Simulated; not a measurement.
**BF₃H₆OSi₂: single points with varied inputs**

Aim: run BF₃H₆OSi₂ under a spread of inputs, and see what each costs and gives.

The runs use an electronic-structure code, Gaussian basis; the settings change from run to run.

### 1 The geometry

An earlier PBE0-D4 in a triple-zeta def2 set relaxation fixed the geometry.

13 atoms, charge 0, spin multiplicity 1.

Atoms are counted from 1 here; the program's logs count them from 0.

Bond lengths: F1–B2 1.357 Å, B2–F3 1.347 Å, B2–F4 1.358 Å, B2–O5 1.713 Å, O5–Si6 1.702 Å, O5–Si7 1.702 Å, Si6–H8 1.473 Å, Si6–H9 1.476 Å, Si6–H10 1.481 Å, Si7–H11 1.473 Å, Si7–H12 1.476 Å, Si7–H13 1.481 Å. Angles: F1–B2–F3 115.5°, F1–B2–F4 115.9°, F1–B2–O5 101.5°, F3–B2–F4 115.5°, F3–B2–O5 103.8°, F4–B2–O5 101.5°, B2–O5–Si6 115.0°, B2–O5–Si7 114.9°, Si6–O5–Si7 129.7°, O5–Si6–H8 107.6°, O5–Si6–H9 109.1°, O5–Si6–H10 104.7°, H8–Si6–H9 113.1°, H8–Si6–H10 111.5°, H9–Si6–H10 110.5°, O5–Si7–H11 107.5°, O5–Si7–H12 109.0°, O5–Si7–H13 104.8° and more.

### 2 rPW86-PBE/6-31G*

Options: density fitting with def2-universal-jkfit, D4 dispersion, relativity set to scalar.

The input, in.yaml:

```yaml
crystal:
  periodic: [false, false, false]
  atoms:
    - {symbol: F, position_ang: [-1.295635, -1.562159, -1.140703]}
    - {symbol: B, position_ang: [-1.096880, -0.222030, -1.223732]}
    - {symbol: F, position_ang: [-0.485664, 0.204716, -2.345169]}
    - {symbol: F, position_ang: [-2.117859, 0.556505, -0.782477]}
    - {symbol: O, position_ang: [0.075029, 0.027051, 0.000615]}
    - {symbol: Si, position_ang: [-0.052609, 1.510065, 0.825924]}
    - {symbol: Si, position_ang: [1.081924, -1.309016, 0.313074]}
    - {symbol: H, position_ang: [-0.210353, 2.569940, -0.185434]}
    - {symbol: H, position_ang: [-1.182843, 1.439668, 1.772398]}
    - {symbol: H, position_ang: [1.228135, 1.644624, 1.558020]}
    - {symbol: H, position_ang: [1.527828, -1.840802, -0.986635]}
    - {symbol: H, position_ang: [0.335186, -2.296593, 1.116706]}
    - {symbol: H, position_ang: [2.214142, -0.756669, 1.092112]}
basis:
  gaussian: {orbitals: "6-31G*", fitting: {mean_field: def2-universal-jkfit}}
hamiltonian: {xc: {name: rPW86-PBE}, dispersion: d4, pseudopotentials: {relativity: scalar}}
output: {forces: true}
```

Run with:

```
$ dft run in.yaml --threads 4 --pin off --events-out ev --progress --plain --max-ram 11315MiB
```

Output, shortened:

```text
Functional definition: rPW86-PBE
  name "rPW86-PBE"
  cite "Murray, Lee & Langreth, J. Chem. Theory Comput. 5, 2754 (2009) doi:10.1021/ct900365q"
  cite "Perdew, Burke & Ernzerhof, Phys. Rev. Lett. 77, 3865 (1996) doi:10.1103/PhysRevLett.77.3865"
  parent pbe
[...]
747 factors; integrals over basis functions are off by at most 7.1e-2 eV
[...]
mean field -26804.31212268 eV, -985.0403018931 hartree, gradient 3.8e-5 eV, S^2 0.000000; 0 other end points of the search recorded, 0 dependent functions left out
[...]
reference -26804.31223367 eV, -985.0403059721 hartree; 37, 37 occupied and 88, 88 virtual orbitals, 747 factors
Total energy: -26804.68859063 eV, -985.0541368353 hartree
Relativity: scalar
Atom 0 at    -1.295635    -1.562159    -1.140703 Å, force    -0.078862    -0.887036     0.118101 eV/Å
Atom 1 at    -1.096880    -0.222030    -1.223732 Å, force    -0.095611     0.000301    -0.231619 eV/Å
Atom 2 at    -0.485664     0.204716    -2.345169 Å, force     0.439506     0.281798    -0.655454 eV/Å
Atom 3 at    -2.117859     0.556505    -0.782477 Å, force    -0.629118     0.532116     0.359003 eV/Å
Atom 4 at     0.075029     0.027051     0.000615 Å, force     0.001157     0.029231    -0.169585 eV/Å
Atom 5 at    -0.052609     1.510065     0.825924 Å, force    -0.161788     0.515897     0.236842 eV/Å
Atom 6 at     1.081924    -1.309016     0.313074 Å, force     0.257585    -0.526787     0.049181 eV/Å
Atom 7 at    -0.210353     2.569940    -0.185434 Å, force    -0.010657     0.171216    -0.085327 eV/Å
Atom 8 at    -1.182843     1.439668     1.772398 Å, force    -0.126804     0.057927     0.167052 eV/Å
Atom 9 at     1.228135     1.644624     1.558020 Å, force     0.167857     0.055781     0.112422 eV/Å
Atom 10 at     1.527828    -1.840802    -0.986635 Å, force     0.093095    -0.098152    -0.133651 eV/Å
Atom 11 at     0.335186    -2.296593     1.116706 Å, force    -0.032268    -0.174155     0.127073 eV/Å
Atom 12 at     2.214142    -0.756669     1.092112 Å, force     0.175910     0.041864     0.105962 eV/Å
Dipole moment:     0.566580     0.112965     0.631547 e Å
```

Run time: 4 s. Hardware: 4 threads of Arm Neoverse V1, shared host.

Largest force 0.899 eV/Å, dipole 4.11 D.

### 3 revPBE0/def2-TZVPD

Options: D3(BJ) dispersion.

Edit in.yaml of step 2 so:

```diff
@@ -17,4 +17,4 @@
 basis:
-  gaussian: {orbitals: "6-31G*", fitting: {mean_field: def2-universal-jkfit}}
-hamiltonian: {xc: {name: rPW86-PBE}, dispersion: d4, pseudopotentials: {relativity: scalar}}
+  gaussian: {orbitals: def2-TZVPD}
+hamiltonian: {xc: {name: revPBE0}, dispersion: d3bj}
 output: {forces: true}
```

Same command.

Output, shortened:

```text
Functional definition: revPBE0
  name "revPBE0"
  cite "Zhang & Yang, Phys. Rev. Lett. 80, 890 (1998) doi:10.1103/PhysRevLett.80.890"
  cite "Adamo & Barone, J. Chem. Phys. 110, 6158 (1999) doi:10.1063/1.478522"
  cite "Perdew, Burke & Ernzerhof, Phys. Rev. Lett. 77, 3865 (1996) doi:10.1103/PhysRevLett.77.3865"
[...]
1838 factors; their error is unknown
[...]
mean field -26730.64531546 eV, -982.3330966610 hartree, gradient 2.1e-5 eV, S^2 0.000000; 0 other end points of the search recorded, 0 dependent functions left out
[...]
reference -26730.64537424 eV, -982.3330988210 hartree; 37, 37 occupied and 300, 300 virtual orbitals, 1838 factors
Total energy: -26731.31150647 eV, -982.3575787289 hartree
Atom 0 at    -1.295635    -1.562159    -1.140703 Å, force    -0.053956    -0.198498    -0.003642 eV/Å
[...]
Atom 3 at    -2.117859     0.556505    -0.782477 Å, force    -0.171027     0.103053     0.046505 eV/Å
Atom 4 at     0.075029     0.027051     0.000615 Å, force     0.028675     0.007869     0.019938 eV/Å
Atom 5 at    -0.052609     1.510065     0.825924 Å, force     0.017449     0.068640     0.045786 eV/Å
Atom 6 at     1.081924    -1.309016     0.313074 Å, force     0.064376    -0.048706     0.023384 eV/Å
Atom 7 at    -0.210353     2.569940    -0.185434 Å, force     0.000773     0.006486    -0.002489 eV/Å
Atom 8 at    -1.182843     1.439668     1.772398 Å, force    -0.005252    -0.001383     0.008012 eV/Å
Atom 9 at     1.228135     1.644624     1.558020 Å, force     0.006232     0.003008     0.006455 eV/Å
Atom 10 at     1.527828    -1.840802    -0.986635 Å, force     0.004520    -0.003237    -0.003856 eV/Å
Atom 11 at     0.335186    -2.296593     1.116706 Å, force    -0.004137    -0.005047     0.007417 eV/Å
Atom 12 at     2.214142    -0.756669     1.092112 Å, force     0.007326     0.000404     0.005953 eV/Å
Dipole moment:     0.586998     0.115648     0.663477 e Å
```

Run time: 12 s. Hardware: 4 threads of Arm Neoverse V1, shared host; peak memory 1.5 GiB.

Largest force 0.218 eV/Å, dipole 4.29 D.

### 4 wPBEh/pcseg-2

This run has atoms shaken by 0.08 Å, high accuracy.

The input, in.yaml:

```yaml
crystal:
  periodic: [false, false, false]
  atoms:
    - {symbol: F, position_ang: [-1.151583, -1.643049, -1.073473]}
    - {symbol: B, position_ang: [-1.219515, -0.262970, -1.373732]}
    - {symbol: F, position_ang: [-0.489287, 0.285935, -2.395304]}
    - {symbol: F, position_ang: [-2.197959, 0.554084, -0.747337]}
    - {symbol: O, position_ang: [-0.036984, 0.102488, 0.084356]}
    - {symbol: Si, position_ang: [-0.055981, 1.678849, 0.921565]}
    - {symbol: Si, position_ang: [1.054384, -1.406212, 0.381548]}
    - {symbol: H, position_ang: [-0.271200, 2.502253, -0.211870]}
    - {symbol: H, position_ang: [-1.221830, 1.324550, 1.676511]}
    - {symbol: H, position_ang: [1.196450, 1.597829, 1.519659]}
    - {symbol: H, position_ang: [1.511437, -1.943195, -0.910143]}
    - {symbol: H, position_ang: [0.267978, -2.435863, 1.060360]}
    - {symbol: H, position_ang: [2.213355, -0.735085, 1.090912]}
basis:
  gaussian: {orbitals: pcseg-2}
hamiltonian: {xc: {name: wPBEh}}
accuracy: high
```

Launched as before.

Output, shortened:

```text
Functional definition: wPBEh
  name "wPBEh"
  cite "Heyd, Scuseria & Ernzerhof, J. Chem. Phys. 118, 8207 (2003) doi:10.1063/1.1564060"
  cite "Krukau, Vydrov, Izmaylov & Scuseria, J. Chem. Phys. 125, 224106 (2006) doi:10.1063/1.2404663"
  cite "Heyd & Scuseria, J. Chem. Phys. 120, 7274 (2004) doi:10.1063/1.1668634"
  cite "Ernzerhof & Perdew, J. Chem. Phys. 109, 3313 (1998) doi:10.1063/1.476928"
  cite "Perdew, Burke & Ernzerhof, Phys. Rev. Lett. 77, 3865 (1996) doi:10.1103/PhysRevLett.77.3865"
  parent pbe
[...]
5639 factors; integrals over basis functions are off by at most 3.1e-8 eV
136 factors; integrals over basis functions are off by at most 1.5e-9 eV
[...]
mean field -26721.82063328 eV, -982.0087955726 hartree, gradient 3.2e-8 eV, S^2 0.000000; 0 other end points of the search recorded, 0 dependent functions left out
reference -26721.82063887 eV, -982.0087957779 hartree; 37, 37 occupied and 265, 265 virtual orbitals, 5639 factors
Total energy: -26721.82063887 eV, -982.0087957779 hartree
```

It took 33 s on 4 threads of Arm Neoverse V1, shared host; peak memory 3.2 GiB.

### 5 revPBE0/cc-pVTZ

The input, in.yaml:

```yaml
crystal:
  periodic: [false, false, false]
  atoms:
    - {symbol: F, position_ang: [-1.295635, -1.562159, -1.140703]}
    - {symbol: B, position_ang: [-1.096880, -0.222030, -1.223732]}
    - {symbol: F, position_ang: [-0.485664, 0.204716, -2.345169]}
    - {symbol: F, position_ang: [-2.117859, 0.556505, -0.782477]}
    - {symbol: O, position_ang: [0.075029, 0.027051, 0.000615]}
    - {symbol: Si, position_ang: [-0.052609, 1.510065, 0.825924]}
    - {symbol: Si, position_ang: [1.081924, -1.309016, 0.313074]}
    - {symbol: H, position_ang: [-0.210353, 2.569940, -0.185434]}
    - {symbol: H, position_ang: [-1.182843, 1.439668, 1.772398]}
    - {symbol: H, position_ang: [1.228135, 1.644624, 1.558020]}
    - {symbol: H, position_ang: [1.527828, -1.840802, -0.986635]}
    - {symbol: H, position_ang: [0.335186, -2.296593, 1.116706]}
    - {symbol: H, position_ang: [2.214142, -0.756669, 1.092112]}
basis:
  gaussian: {orbitals: cc-pVTZ}
hamiltonian: {xc: {name: revPBE0}}
```

Same command.

Output, shortened:

```text
Functional definition: revPBE0
  name "revPBE0"
  cite "Zhang & Yang, Phys. Rev. Lett. 80, 890 (1998) doi:10.1103/PhysRevLett.80.890"
  cite "Adamo & Barone, J. Chem. Phys. 110, 6158 (1999) doi:10.1063/1.478522"
  cite "Perdew, Burke & Ernzerhof, Phys. Rev. Lett. 77, 3865 (1996) doi:10.1103/PhysRevLett.77.3865"
[...]
1745 factors; their error is unknown
[...]
mean field -26730.03843655 eV, -982.3107942724 hartree, gradient 1.8e-5 eV, S^2 0.000000; 0 other end points of the search recorded, 0 dependent functions left out
reference -26730.03848348 eV, -982.3107959972 hartree; 37, 37 occupied and 265, 265 virtual orbitals, 1745 factors
Total energy: -26730.03848348 eV, -982.3107959972 hartree
```

It took 4.9 s on 4 threads of Arm Neoverse V1, shared host; peak memory 0.8 GiB.

### 6 SPW92/cc-pVTZ-DK

Edit in.yaml of step 5 so:

```diff
@@ -17,3 +17,3 @@
 basis:
-  gaussian: {orbitals: cc-pVTZ}
-hamiltonian: {xc: {name: revPBE0}}
+  gaussian: {orbitals: cc-pVTZ-DK}
+hamiltonian: {xc: {name: SPW92}}
```

The command is unchanged.

Output:

```text
Functional definition: SPW92
  name "SPW92"
  cite "Dirac, Proc. Camb. Phil. Soc. 26, 376 (1930) doi:10.1017/S0305004100016108"
  cite "Slater, Phys. Rev. 81, 385 (1951) doi:10.1103/PhysRev.81.385"
  cite "Perdew & Wang, Phys. Rev. B 45, 13244 (1992) doi:10.1103/PhysRevB.45.13244"
  exchange = slater_x
  correlation = pw_c
1716 factors; their error is unknown
mean field evaluation 1: about -26634.9138 eV, gradient 6.9e1 eV
mean field evaluation 2: about -26613.6485 eV, gradient 1.3e2 eV
mean field evaluation 4: about -26641.7753 eV, gradient 1.1e1 eV
mean field evaluation 8: about -26641.9210 eV, gradient 2.7e-1 eV
mean field evaluation 16: about -26641.8323 eV, gradient 2.1e-4 eV
mean field -26641.83225345 eV, -979.0692768319 hartree, gradient 7.4e-5 eV, S^2 0.000000; 0 other end points of the search recorded, 0 dependent functions left out
reference -26641.83230021 eV, -979.0692785501 hartree; 37, 37 occupied and 265, 265 virtual orbitals, 1716 factors
Total energy: -26641.83230021 eV, -979.0692785501 hartree
Relativity: scalar
```

Wall time 2.3 s (4 threads of Arm Neoverse V1, shared host); peak memory 0.48 GiB.

(Part 1 of 2 ends here.)
